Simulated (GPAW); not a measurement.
Crystal: ScSi2.

```xyz
3
Lattice="3.6600 0.0000 0.0000 -1.8300 3.1697 0.0000 0.0000 0.0000 3.8700" Properties=species:S:1:pos:R:3 pbc="T T T"
Sc    0.0000    0.0000    0.0000
Si    1.8300    1.0566    1.9350
Si    0.0000    2.1131    1.9350
```

* Program: GPAW 26.7.0
* Task: relaxation of cell and atoms
* Functional: PBEsol
* Dispersion: D4
* Potentials or basis: PAW data sets generated in the run's folder for this functional
* Cutoff: 600 eV
* Basis: pw
* k mesh: 8 × 8 × 7
* Occupations: gaussian, width 0.05 eV
* Spin: no spin polarisation

At the start: pressure 19.6 GPa; volume 14.97 Å³/atom.

Problem. How do energy, volume and symmetry change on relaxing?

Solution. Over 11 steps the energy falls by 240.2 meV/atom and the volume is 16.09 Å³/atom (+7.5 %); space group P6/mmm (No. 191, to 0.05 Å).

Step by step:
| step | energy change (eV) | largest force (eV/Å) | pressure (GPa) | volume (Å³) |
| --- | --- | --- | --- | --- |
| 1 | 0.0000 | 0.0000 | 19.59 | 44.90 |
| 2 | -0.2277 | 0.0000 | 13.68 | 46.08 |
| 3 | -0.5880 | 0.0000 | -0.31 | 49.86 |
| 4 | -0.6175 | 0.0000 | -2.69 | 50.65 |
| 5 | -0.6381 | 0.0000 | -3.83 | 51.00 |
| 6 | -0.6633 | 0.0000 | -4.03 | 50.86 |
| 7 | -0.6926 | 0.0000 | -3.11 | 49.71 |
| 8 | -0.7107 | 0.0000 | -2.49 | 49.42 |
| 9 | -0.7180 | 0.0000 | -0.30 | 48.53 |
| 10 | -0.7205 | 0.0000 | -0.12 | 48.32 |
| 11 | -0.7205 | 0.0000 | 0.00 | 48.26 |

Final structure:
```xyz
3
Lattice="3.9891 0.0000 0.0000 -1.9945 3.4546 0.0000 0.0000 0.0000 3.5018" Properties=species:S:1:pos:R:3 pbc="T T T"
Sc    0.0000    0.0000    0.0000
Si    1.9945    1.1515    1.7509
Si    0.0000    2.3031    1.7509
```

Caveat: the real-space grid changes only in steps as the cell moves; pairwise dispersion overbinds metals, which lowers pressure and volume.

The PBEsol+D4 cell relaxation behind this (3 atoms in its input) needed 8.7 min (wall time) on one thread of Arm Neoverse V1. The host was shared with other jobs.
